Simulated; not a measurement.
# Hf2ScHg3: what a guessed cell relaxes into, part 2 of 3

The task: take a trial cell of Hf2ScHg3 to zero force and stress.

DFT PBE, scalar-relativistic, plane waves, PAW. Earlier steps stand in the parts before.

## (3) Rough relaxation on the coarse mesh

File input.yaml:

```yaml
crystal:
  lattice:
    - [5.77446414, 0.0, 0.0]
    - [-2.88723207, 5.00083264, 0.0]
    - [0.0, 0.0, 4.55090739]
  atoms:
    - { symbol: Hf, position: [0.66666667, 0.33333333, 0.0] }
    - { symbol: Hf, position: [0.33333333, 0.66666667, 0.0] }
    - { symbol: Sc, position: [0.0, 0.0, 0.0] }
    - { symbol: Hg, position: [0.5, 0.0, 0.5] }
    - { symbol: Hg, position: [0.5, 0.5, 0.5] }
    - { symbol: Hg, position: [0.0, 0.5, 0.5] }
basis:
  ecutwfc: 420
kpoints:
  mp_grid: { grid: [3, 3, 4] }
hamiltonian:
  xc: pbe
scf:
  occupations: { method: gaussian, width: 0.1 }
  lower_state_search: "off"
output:
  forces: true
  stress: true
  eigenvalues: true
relax:
  adjacent_minimum: "off"
  f_tol: 0.04
  max_steps: 70
  cell: { stress_tol: 0.4 }
```

On the command line:

```bash
dft run input.yaml --threads 1 --pin off --max-ram 2560MiB --backend cpu --events-out ev --progress --plain --runs-dir out
```

Standard output:

```text
Warning: RAYON_NUM_THREADS=1 ignored (pool sized by the plan → 1); use --threads N
Engine: dft, aarch64-unknown-linux-gnu
Pseudopotentials: kind: paw
Pseudopotential: Hf, paw, valence charge 26, recommended cutoff 420 eV (normal), Hf.paw
Pseudopotential: Sc, paw, valence charge 11, recommended cutoff 420 eV (normal), Sc.paw
Pseudopotential: Hg, paw, valence charge 20, recommended cutoff 420 eV (normal), Hg.paw
Functional definition: PBE
  parameter kappa = 0.804
  parameter beta = 0.06672455060314922
  exchange = pbe_x(kappa = kappa, mu = beta*pi^2/3)
  correlation = pbe_c(beta = beta)
Crystal: 6 atoms, lattice volume = 131.417 Å³
Basis set: ecut = 420 eV, 2595 PW (Γ), exchange–correlation on 80×80×64 points (8 copies of the dense FFT grid, shifted against one another)
Bands: 74, of which v1, the nominal top of the filled ones, is band 62 counted from 1 (61 counted from 0)
Symmetry: 24 space group operations
Space group: P6/mmm (ITA 191), of the structure as read, at distance tolerance 5.1e-5 Å
k-points: 9 of 36
Non-local potential: Hf, projectors of the file, l = 0: 3, l = 1: 2, l = 2: 2, l = 3: 3
Non-local potential: Sc, projectors of the file, l = 0: 3, l = 1: 2, l = 2: 3, l = 3: 1
Non-local potential: Hg, projectors of the file, l = 0: 3, l = 1: 2, l = 2: 2, l = 3: 1
PAW form: soft (Blöchl's): semilocal exchange-correlation on the pseudo side does not see the compensation charge
PAW one-centre angular grid: Hf, 590 points (default); XC on 64 Gauss nodes
PAW one-centre angular grid: Sc, 590 points (default); XC on 64 Gauss nodes
PAW one-centre angular grid: Hg, 590 points (default); XC on 64 Gauss nodes
Initial density: superposition of atomic densities (neutral atoms: chi_scale 0, normalization atom), corrected by the library's trained network
Initial wavefunctions: pseudopotential atomic-orbital guess
Functional: x = pbe(κ = 0.804, μ = 0.2195149727645171), c = pbe(β = 0.06672455060314922)
SCF iter   1: F=—  HF=-75017.441940 eV  |F-HF|=—  |Δ(HF+E_count)|=         —  Δρ=3.23e-3  dr2=1.15e-2  ethr=1.77e-3  ⟨swp⟩=5.4  Hψ=2057  notcnv=0  defer=1
preconditioner: auto → LDOS  [metal: Δε(μ)=0.081 eV  Ē_g=14.764 eV  σ=0.100 eV  W_gap=0.43  n_scr=44 (ndim 8)  ℏωp=31.2 eV  f_vac=0.038  D(μ)=5.03/eV (n_scr^D=44)  β→1.0]
SCF iter   2: F=—  HF=-75017.442395 eV  |F-HF|=—  |Δ(HF+E_count)|=   4.55e-4  Δρ=1.15e-3  dr2=2.84e-3  ethr=9.34e-6  ⟨swp⟩=2.0  Hψ=1154  notcnv=0  defer=1
SCF iter   3: F=—  HF=-75017.442003 eV  |F-HF|=—  |Δ(HF+E_count)|=   3.92e-4  Δρ=5.34e-4  dr2=4.97e-4  ethr=2.31e-6  ⟨swp⟩=2.0  Hψ=1058  notcnv=0  defer=1
SCF iter   4: F=—  HF=-75017.441917 eV  |F-HF|=—  |Δ(HF+E_count)|=   8.61e-5  Δρ=2.48e-4  dr2=1.18e-4  ethr=4.04e-7  ⟨swp⟩=2.0  Hψ=1070  notcnv=0  defer=1
SCF iter   5: F=—  HF=-75017.441850 eV  |F-HF|=—  |Δ(HF+E_count)|=   6.73e-5  Δρ=8.38e-5  dr2=7.45e-6  ethr=9.60e-8  ⟨swp⟩=2.0  Hψ=1076  notcnv=0  defer=1
SCF iter   6: F=—  HF=-75017.441872 eV  |F-HF|=—  |Δ(HF+E_count)|=   2.20e-5  Δρ=2.48e-5  dr2=9.24e-7  ethr=6.06e-9  ⟨swp⟩=2.1  Hψ=1016  notcnv=0  defer=1
SCF iter   7: F=-75017.441872 eV  HF=-75017.441872 eV  |F-HF|=1.66e-8  |Δ(HF+E_count)|=   4.25e-9  Δρ=6.28e-6  dr2=5.00e-8  ethr=8.13e-11  ⟨swp⟩=7.6  Hψ=3078  notcnv=0
SCF 1 converged in 7 iterations: F = -75017.441872 eV  dr2 = 5.00e-8
relax step   1: F+E_penalty+E_count = -75017.44187190 eV  Δ(F+E_penalty+E_count) = +0.000e0 eV  max|allowed force component| = 8.018e-17 eV/Å  Δτ_max = 0.0000 Å  P = +12.512 GPa  Ω = 131.417 Å³  (7 SCF iters, dr2 threshold 1.00e-7 eV, accepted)
Crystal: 6 atoms, lattice volume = 141.863 Å³
Basis set: ecut = 420 eV, 2799 PW (Γ), exchange–correlation on 80×80×64 points (8 copies of the dense FFT grid, shifted against one another)
Initial density: handed on by an earlier stage of this run
Initial wavefunctions: those handed on with the density
iter 1 solved again at ethr=5.31e-4 eV; its pass at ethr=3.10e-3 eV (dr2=6.54e-1 eV) is discarded
SCF iter   1: F=—  HF=-75018.316378 eV  |F-HF|=—  |Δ(HF+E_count)|=         —  Δρ=1.22e-2  dr2=6.60e-1  ethr=5.31e-4  ⟨swp⟩=1.6  Hψ=2889  notcnv=0
preconditioner: auto → LDOS  [metal: Δε(μ)=0.077 eV  Ē_g=14.651 eV  σ=0.100 eV  W_gap=0.41  n_scr=46 (ndim 8)  ℏωp=30.1 eV  f_vac=0.047  D(μ)=4.72/eV (n_scr^D=26)  β→1.0]
SCF iter   2: F=—  HF=-75018.164921 eV  |F-HF|=—  |Δ(HF+E_count)|=   1.51e-1  Δρ=9.54e-3  dr2=1.15e-1  ethr=5.31e-4  ⟨swp⟩=2.9  Hψ=1094  notcnv=0  defer=2
SCF iter   3: F=—  HF=-75018.141084 eV  |F-HF|=—  |Δ(HF+E_count)|=   2.38e-2  Δρ=3.73e-3  dr2=2.21e-2  ethr=9.37e-5  ⟨swp⟩=2.0  Hψ=1338  notcnv=0  defer=15
SCF iter   4: F=—  HF=-75018.135422 eV  |F-HF|=—  |Δ(HF+E_count)|=   5.66e-3  Δρ=7.61e-4  dr2=1.49e-3  ethr=1.79e-5  ⟨swp⟩=2.0  Hψ=918  notcnv=0  defer=19
SCF iter   5: F=—  HF=-75018.135176 eV  |F-HF|=—  |Δ(HF+E_count)|=   2.46e-4  Δρ=1.84e-4  dr2=3.99e-5  ethr=1.21e-6  ⟨swp⟩=2.0  Hψ=1105  notcnv=0  defer=19
SCF iter   6: F=—  HF=-75018.135159 eV  |F-HF|=—  |Δ(HF+E_count)|=   1.76e-5  Δρ=7.06e-5  dr2=6.13e-6  ethr=3.25e-8  ⟨swp⟩=2.8  Hψ=1142  notcnv=0  defer=19
SCF iter   7: F=-75018.135159 eV  HF=-75018.135159 eV  |F-HF|=3.53e-8  |Δ(HF+E_count)|=   2.60e-7  Δρ=1.99e-5  dr2=4.44e-7  ethr=4.88e-10  ⟨swp⟩=8.0  Hψ=3423  notcnv=0
SCF 2 converged in 7 iterations: F = -75018.135159 eV  dr2 = 4.44e-7
relax step   2: F+E_penalty+E_count = -75018.13515902 eV  Δ(F+E_penalty+E_count) = -6.933e-1 eV  max|allowed force component| = 7.864e-17 eV/Å  Δτ_max = 0.0000 Å  P = +2.825 GPa  Ω = 141.863 Å³  energy of the carried Pulay correction = -3.225e-3 eV  (7 SCF iters, dr2 threshold 6.00e-7 eV, accepted)
Crystal: 6 atoms, lattice volume = 143.573 Å³
Basis set: ecut = 420 eV, 2813 PW (Γ), exchange–correlation on 80×80×64 points (8 copies of the dense FFT grid, shifted against one another)
iter 1 solved again at ethr=3.44e-5 eV; its pass at ethr=3.10e-3 eV (dr2=4.23e-2 eV) is discarded
SCF iter   1: F=—  HF=-75018.310029 eV  |F-HF|=—  |Δ(HF+E_count)|=         —  Δρ=4.27e-3  dr2=4.26e-2  ethr=3.44e-5  ⟨swp⟩=2.0  Hψ=3326  notcnv=0
preconditioner: auto → LDOS  [insulator: Δε(μ)=0.227 eV  Ē_g=10.267 eV  σ=0.100 eV  W_gap=0.78  n_scr=46 (ndim 8)  ℏωp=26.8 eV  f_vac=0.046  D(μ)=2.43/eV (n_scr^D=8)  ε∞_Penn≈7.8  β→1.0]
SCF iter   2: F=—  HF=-75018.308340 eV  |F-HF|=—  |Δ(HF+E_count)|=   1.69e-3  Δρ=3.41e-3  dr2=2.49e-2  ethr=3.44e-5  ⟨swp⟩=2.0  Hψ=1206  notcnv=0
SCF iter   3: F=—  HF=-75018.301951 eV  |F-HF|=—  |Δ(HF+E_count)|=   6.39e-3  Δρ=6.69e-4  dr2=7.47e-4  ethr=2.02e-5  ⟨swp⟩=2.7  Hψ=1397  notcnv=0
SCF iter   4: F=—  HF=-75018.301759 eV  |F-HF|=—  |Δ(HF+E_count)|=   1.93e-4  Δρ=1.26e-4  dr2=1.53e-5  ethr=6.07e-7  ⟨swp⟩=2.0  Hψ=1112  notcnv=0
SCF iter   5: F=—  HF=-75018.301846 eV  |F-HF|=—  |Δ(HF+E_count)|=   8.75e-5  Δρ=5.69e-5  dr2=4.96e-6  ethr=1.24e-8  ⟨swp⟩=3.0  Hψ=1254  notcnv=0
SCF iter   6: F=-75018.301845 eV  HF=-75018.301845 eV  |F-HF|=5.07e-8  |Δ(HF+E_count)|=   8.93e-7  Δρ=1.59e-5  dr2=3.13e-7  ethr=4.88e-10  ⟨swp⟩=8.0  Hψ=3378  notcnv=0
SCF 3 converged in 6 iterations: F = -75018.301845 eV  dr2 = 3.13e-7
relax step   3: F+E_penalty+E_count = -75018.30184549 eV  Δ(F+E_penalty+E_count) = -1.667e-1 eV  max|allowed force component| = 1.480e-16 eV/Å  Δτ_max = 0.0000 Å  P = +0.875 GPa  Ω = 143.573 Å³  energy of the carried Pulay correction = -3.851e-3 eV  (6 SCF iters, dr2 threshold 6.00e-7 eV, accepted)
Crystal: 6 atoms, lattice volume = 144.715 Å³
iter 1 solved again at ethr=4.95e-6 eV; its pass at ethr=3.10e-3 eV (dr2=6.08e-3 eV) is discarded
SCF iter   1: F=—  HF=-75018.307824 eV  |F-HF|=—  |Δ(HF+E_count)|=         —  Δρ=1.23e-3  dr2=6.96e-3  ethr=4.95e-6  ⟨swp⟩=2.2  Hψ=2740  notcnv=0
preconditioner: auto → LDOS  [insulator: Δε(μ)=0.265 eV  Ē_g=10.250 eV  σ=0.100 eV  W_gap=0.78  n_scr=46 (ndim 8)  ℏωp=26.7 eV  f_vac=0.044  D(μ)=2.32/eV (n_scr^D=8)  ε∞_Penn≈7.8  β→1.0]
SCF iter   2: F=—  HF=-75018.307437 eV  |F-HF|=—  |Δ(HF+E_count)|=   3.87e-4  Δρ=1.39e-3  dr2=5.43e-3  ethr=4.95e-6  ⟨swp⟩=2.2  Hψ=1181  notcnv=0
SCF iter   3: F=—  HF=-75018.306044 eV  |F-HF|=—  |Δ(HF+E_count)|=   1.39e-3  Δρ=1.17e-4  dr2=1.79e-5  ethr=4.42e-6  ⟨swp⟩=2.0  Hψ=882  notcnv=0
SCF iter   4: F=—  HF=-75018.306146 eV  |F-HF|=—  |Δ(HF+E_count)|=   1.01e-4  Δρ=3.70e-5  dr2=1.10e-6  ethr=1.45e-8  ⟨swp⟩=2.0  Hψ=1225  notcnv=0
SCF iter   5: F=-75018.306143 eV  HF=-75018.306143 eV  |F-HF|=1.95e-7  |Δ(HF+E_count)|=   2.17e-6  Δρ=1.91e-5  dr2=4.92e-7  ethr=4.88e-10  ⟨swp⟩=7.2  Hψ=3102  notcnv=0
SCF 4 converged in 5 iterations: F = -75018.306143 eV  dr2 = 4.92e-7
relax step   4: F+E_penalty+E_count = -75018.30614314 eV  Δ(F+E_penalty+E_count) = -4.298e-3 eV  max|allowed force component| = 1.172e-16 eV/Å  Δτ_max = 0.0000 Å  P = +0.156 GPa  Ω = 144.715 Å³  energy of the carried Pulay correction = -4.187e-3 eV  (5 SCF iters, dr2 threshold 6.00e-7 eV, accepted)
Basis set: ecut = 420 eV, 2813 PW (Γ), exchange–correlation on 80×80×72 points (8 copies of the dense FFT grid, shifted against one another)
Initial wavefunctions: pseudopotential atomic-orbital guess (no wavefunctions were taken with the density)
iter 1 solved again at ethr=7.17e-8 eV; its pass at ethr=3.10e-3 eV (dr2=8.82e-5 eV) is discarded
SCF iter   1: F=—  HF=-75018.309450 eV  |F-HF|=—  |Δ(HF+E_count)|=         —  Δρ=5.09e-4  dr2=1.33e-5  ethr=7.17e-8  ⟨swp⟩=3.0  Hψ=3732  notcnv=0
preconditioner: auto → LDOS  [insulator: Δε(μ)=0.262 eV  Ē_g=10.236 eV  σ=0.100 eV  W_gap=0.77  n_scr=46 (ndim 8)  ℏωp=26.7 eV  f_vac=0.044  D(μ)=2.31/eV (n_scr^D=8)  ε∞_Penn≈7.8  β→1.0]
SCF iter   2: F=—  HF=-75018.311211 eV  |F-HF|=—  |Δ(HF+E_count)|=   1.76e-3  Δρ=2.44e-5  dr2=8.06e-7  ethr=1.08e-8  ⟨swp⟩=2.0  Hψ=1114  notcnv=0
SCF iter   3: F=—  HF=-75018.311205 eV  |F-HF|=—  |Δ(HF+E_count)|=   6.15e-6  Δρ=1.97e-5  dr2=5.06e-7  ethr=6.55e-10  ⟨swp⟩=2.1  Hψ=1128  notcnv=0
SCF iter   4: F=—  HF=-75018.311204 eV  |F-HF|=—  |Δ(HF+E_count)|=   7.13e-7  Δρ=5.48e-6  dr2=1.02e-7  ethr=4.11e-10  ⟨swp⟩=2.1  Hψ=1128  notcnv=0
SCF iter   5: F=-75018.311204 eV  HF=-75018.311204 eV  |F-HF|=2.62e-10  |Δ(HF+E_count)|=   1.92e-8  Δρ=7.80e-7  dr2=1.15e-9  ethr=3.12e-12  ⟨swp⟩=3.6  Hψ=2652  notcnv=0
SCF 5 converged in 5 iterations: F = -75018.311204 eV  dr2 = 1.15e-9
relax step   5: F+E_penalty+E_count = -75018.31120427 eV  Δ(F+E_penalty+E_count) = -5.061e-3 eV  max|allowed force component| = 1.203e-16 eV/Å  Δτ_max = 0.0000 Å  P = +0.189 GPa  Ω = 144.715 Å³  stress off target by 2.94e-1 GPa  SCF on the basis re-selected at this cell (its energy is not comparable with the rows above)  (5 SCF iters)
basis re-selected at this cell: Δ(F+E_penalty+E_count) = -5.061e-3 eV, ΔP = +0.033 GPa vs the last step (what re-selecting the basis moved, of the pressure what is left beyond the Pulay correction that the steps carried, after the strain that the cell walked since its last selection, with what the two solves' SCF thresholds leave and, on support functions, any second-order correction that the steps lacked; it is no measure of the basis error at this ecutwfc). The dense FFT grid was sized anew with the basis: this SCF ran on 40×40×36 points, the steps before it on 40×40×32, so part of this shift can come from that change (see relax.cell in the input reference). This SCF's stress stands 2.94e-1 GPa from its target on what of the cell is left free (relax.cell.stress_tol is 4.00e-1 GPa) and its largest allowed force component is 1.20e-16 eV/Å (relax.f_tol is 4.00e-2 eV/Å): within both
SCF converged after 5 iterations
Free energy (F): -75018.311204 eV
Harris-Foulkes:  -75018.311204 eV  (|F-HF|=2.62e-10)
Internal energy: -75018.299674 eV  (E = F + TS)
E sigma→0 (E₀):  -75018.305439 eV
Entropy (-TS):   -0.011530 eV (-1.922 meV/atom)
Fermi energy:    15.126477 eV
--- Per-component energies (eV) ---
  E_band       = -1477.053384
  E_kinetic    = 2913.662846
  E_local      = -21712.192838  (includes V_loc(G=0)·N_el)
  E_nonlocal   = -2197.532224
  E_hartree    = 9775.340208
  E_xc         = -1366.592208
  E_vxc        = -1449.942436  (∫ρ·V_xc dr)
  E_paw        = -44636.432733  (= ΣΔE_a)
  E_vpaw       = 1418.266172  (= ΣTr[D̂ρ^β])
  E_aug_tail   = 0.002776  (compensation charges beyond the density's cutoff)
  E_ewald      = -17794.555501
  E_smearing   = -0.011530  (= −TS)
  E_closure    = 0.000000  (closes the sum)
  Σ components = -75018.311204   (vs F -75018.311204, Δ=0.00e0)
--- Forces (eV/Å), atoms counted from 1 ---
  atom   1  Hf     0.00000000     0.00000000     0.00000000
  atom   2  Hf     0.00000000    -0.00000000    -0.00000000
  atom   3  Sc    -0.00000000    -0.00000000    -0.00000000
  atom   4  Hg     0.00000000    -0.00000000     0.00000000
  atom   5  Hg    -0.00000000     0.00000000    -0.00000000
  atom   6  Hg     0.00000000    -0.00000000     0.00000000
  max |Σ_I F_I| component: 3.70e-17 eV/Å
--- Stress (GPa, compression-positive) ---
        0.137191       0.000000      -0.000000
        0.000000       0.137191       0.000000
       -0.000000       0.000000       0.293611
  P = ⅓ Tr σ = 0.1893 GPa (1.893 kbar)
--- Band table (eV; the first three rows and the last of 9) ---
  k-point 0: bands = ["-100.1687", "-100.1650", "-100.1650", "-48.6998", "-48.6198", "-48.6198", "-48.5966", "-48.5869", "-48.5869", "-48.5414", "-48.5414", "-48.5162", "-47.1171", "-47.1019", "-35.2757", "-15.8737", "-15.8419", "-15.7747", "-15.7747", "-15.6105", "-15.6105", "-14.0384", "-13.7771", "-13.7771", "2.8927", "2.8933", "2.8933", "2.9016", "2.9068", "2.9068", "2.9189", "2.9189", "2.9221", "2.9221", "2.9244", "2.9291", "2.9542", "2.9544", "5.3682", "6.7955", "6.7955", "6.9300", "7.1747", "7.5040", "7.5041", "7.5041", "8.1290", "8.1290", "8.4807", "8.4807", "8.5339", "8.6633", "8.6633", "9.5841", "12.1803", "13.2127", "13.7362", "13.7362", "13.9288", "13.9288", "14.6025", "14.6967", "14.6967", "16.1339", "16.1339", "16.1893", "16.3971", "16.3971", "17.7260", "17.7260", "18.1435", "18.1435", "18.4676", "18.4676"]
  k-point 1: bands = ["-100.1687", "-100.1650", "-100.1650", "-48.6996", "-48.6198", "-48.6198", "-48.5971", "-48.5869", "-48.5869", "-48.5414", "-48.5414", "-48.5162", "-47.1164", "-47.1022", "-35.2757", "-15.8796", "-15.8395", "-15.7733", "-15.7733", "-15.6110", "-15.6110", "-14.0390", "-13.7771", "-13.7771", "2.8891", "2.8957", "2.8957", "2.9021", "2.9044", "2.9044", "2.9172", "2.9172", "2.9229", "2.9229", "2.9249", "2.9288", "2.9542", "2.9544", "5.5381", "6.7043", "6.7888", "6.7888", "7.4623", "7.5457", "7.5457", "7.6247", "8.0699", "8.0699", "8.4841", "8.4841", "8.5295", "8.6689", "8.6689", "9.5842", "11.5837", "12.9648", "13.6251", "13.6251", "14.0299", "14.0299", "14.6760", "14.6760", "14.9186", "15.7761", "15.7761", "16.4238", "16.4297", "16.4297", "17.6646", "17.6646", "18.4478", "18.4478", "19.1848", "19.1848"]
  k-point 2: bands = ["-100.1687", "-100.1650", "-100.1650", "-48.6994", "-48.6198", "-48.6198", "-48.5977", "-48.5870", "-48.5870", "-48.5414", "-48.5414", "-48.5162", "-47.1157", "-47.1025", "-35.2757", "-15.8856", "-15.8371", "-15.7718", "-15.7718", "-15.6115", "-15.6115", "-14.0396", "-13.7770", "-13.7770", "2.8855", "2.8982", "2.8982", "2.9020", "2.9020", "2.9025", "2.9154", "2.9154", "2.9237", "2.9237", "2.9255", "2.9286", "2.9542", "2.9544", "5.6938", "6.5078", "6.7802", "6.7802", "7.5186", "7.5840", "7.5840", "8.0153", "8.0153", "8.4239", "8.4945", "8.4945", "8.5250", "8.6746", "8.6746", "9.5841", "9.9588", "13.5402", "13.5402", "13.9813", "14.1117", "14.1117", "14.6437", "14.6437", "14.8904", "15.4874", "15.4874", "16.4156", "16.4156", "16.7349", "17.4776", "17.4776", "18.2391", "19.2433", "19.5453", "19.5453"]
  k-point 8: bands = ["-100.1669", "-100.1669", "-100.1650", "-48.6560", "-48.6560", "-48.6096", "-48.5923", "-48.5923", "-48.5870", "-48.5517", "-48.5325", "-48.5325", "-47.1091", "-47.1091", "-35.2757", "-15.8612", "-15.8612", "-15.7906", "-15.6932", "-15.6932", "-15.5878", "-14.0398", "-13.7785", "-13.7785", "2.8936", "2.8936", "2.8963", "2.8989", "2.8989", "2.9040", "2.9116", "2.9208", "2.9208", "2.9278", "2.9407", "2.9407", "2.9414", "2.9414", "7.0378", "7.0378", "7.1511", "7.1825", "7.1825", "7.6988", "7.8212", "7.8212", "7.9737", "8.0871", "8.0871", "8.1621", "8.1621", "8.2744", "8.5963", "9.5773", "9.5773", "11.0755", "12.2679", "12.2679", "13.8454", "14.8694", "15.4721", "15.4721", "15.8840", "15.8840", "16.6321", "16.8360", "16.8360", "17.1529", "17.1529", "17.2051", "17.6087", "18.1394", "18.1394", "19.0571"]
--- Relaxed structure (4 steps of the walk, 4 accepted, 1 SCFs on fresh bases) ---
  F+E_penalty+E_count = -75018.31120427 eV   max|allowed force component| = 1.203e-16 eV/Å   (the final SCF, on the basis selected at the relaxed cell)
  cell:  # Å, volume = 144.7150 Å³
    - [5.780474282835489, 0.0, -1.0678492643877438e-17]
    - [-2.8902371414177446, 5.006037574858168, 5.33924632193872e-18]
    - [-8.415816585139962e-18, 2.873226725422763e-34, 5.000988364033115]
  atoms:
    - { symbol: Hf, position: [0.6666666666666665, 0.33333333333333326, 0.0] }
    - { symbol: Hf, position: [0.33333333333333326, 0.6666666666666665, 4.261463587137791e-36] }
    - { symbol: Sc, position: [1.9611190713250733e-34, 3.8779631269248235e-35, 7.418412301374843e-68] }
    - { symbol: Hg, position: [0.49999999999999994, 5.081468924935981e-36, 0.49999999999999994] }
    - { symbol: Hg, position: [0.4999999999999999, 0.4999999999999999, 0.49999999999999994] }
    - { symbol: Hg, position: [-2.7027623533035115e-17, 0.4999999999999999, 0.49999999999999994] }
```

Wall time 56 s (1 thread of Arm Neoverse N1, shared host); peak memory 0.47 GiB.

The steps of the relaxation:

| step | energy from step 1 (eV/cell) | largest force component (eV/Å) | pressure (GPa) | volume (Å³) |
| --- | --- | --- | --- | --- |
| 1 | 0.0000 | 0.0000 | 12.51 | 131.42 |
| 2 | -0.6933 | 0.0000 | 2.83 | 141.86 |
| 3 | -0.8600 | 0.0000 | 0.88 | 143.57 |
| 4 | -0.8643 | 0.0000 | 0.16 | 144.71 |
| 5 | -0.8693 | 0.0000 | 0.19 | 144.71 |

Step 1 is the start. Step 5 repeats the geometry before it on a plane-wave basis chosen anew for that cell, so its energy need not be comparable with the rows above.

|  | before | after | change |
| --- | --- | --- | --- |
| a (Å) | 5.774 | 5.780 | +0.1 % |
| b (Å) | 5.774 | 5.780 | +0.1 % |
| c (Å) | 4.551 | 5.001 | +9.9 % |
| volume (Å³/atom) | 21.90 | 24.12 | +10.1 % |
| shortest distance (Å) | 2.821 | 2.890 | +2.5 % |
| space group (0.01 Å) | P6/mmm | P6/mmm | same |

The run keeps the 24 symmetry operations of the start, so it could not have lowered the symmetry.

## (4) Spin check on a coarse mesh

File input.yaml:

```yaml
crystal:
  lattice:
    - [5.7804742828, 0.0, 0.0]
    - [-2.8902371414, 5.0060375749, 0.0]
    - [0.0, 0.0, 5.000988364]
  atoms:
    - { symbol: Hf, position: [0.6666666667, 0.3333333333, 0.0] }
    - { symbol: Hf, position: [0.3333333333, 0.6666666667, 0.0] }
    - { symbol: Sc, position: [0.0, 0.0, 0.0], spin: 1.0 }
    - { symbol: Hg, position: [0.5, 0.0, 0.5] }
    - { symbol: Hg, position: [0.5, 0.5, 0.5] }
    - { symbol: Hg, position: [0.0, 0.5, 0.5] }
basis:
  ecutwfc: 420
kpoints:
  mp_grid: { grid: [3, 3, 4] }
hamiltonian:
  xc: pbe
scf:
  occupations: { method: gaussian, width: 0.1 }
  lower_state_search: "off"
output:
  forces: true
  stress: true
  eigenvalues: true
  populations: true
magnetization:
  spin_polarized: true
```

On the command line:

```bash
dft run input.yaml --threads 1 --pin off --max-ram 2560MiB --backend cpu --events-out ev --progress --plain --runs-dir out
```

Standard output, shortened:

```text
[...]
SCF converged after 19 iterations
Magnetization: -0.0000 μB (61.5000 up, 61.5000 down)
Absolute magnetization: 0.0000 μB (∫|ρ↑−ρ↓|, with the PAW one-centre terms)
Spin contamination: 0.0000 ħ² per cell (⟨S²⟩ above its minimum at these occupations)
[...]
        0.000000       0.000000       0.293619
  P = ⅓ Tr σ = 0.1893 GPa (1.893 kbar)
--- Band table (eV; the first three rows and the last of 18) ---
[...]
--- Löwdin populations: 6 sites ---
  site symbol       q [e]    m [muB]
     0     Hf     26.4530     0.0000
     1     Hf     26.4530     0.0000
     2     Sc     10.8049    -0.0000
     3     Hg     19.2180     0.0000
     4     Hg     19.2180     0.0000
     5     Hg     19.2180     0.0000
  spilling = 0.013292 (of n_electrons = 123.000000)
```

Wall time 46 s (1 thread of Arm Neoverse N1, shared host); peak memory 0.54 GiB.

Site by site:

```
atom  Löwdin electrons
 Hf1             26.45
 Hf2             26.45
 Sc3             10.80
 Hg4             19.22
 Hg5             19.22
 Hg6             19.22
```

The Löwdin counts miss 1.64 of the 123 electrons, which the atomic orbitals do not span, so they are no charges.

The same cell is solved with trial moments on Sc. The largest site moment that stays is 0.00 μB and the cell's total 0.00 μB. The workflow keeps spin only above 0.25 μB on a site, so the next run goes without spin.

[end of part 2 of 3]
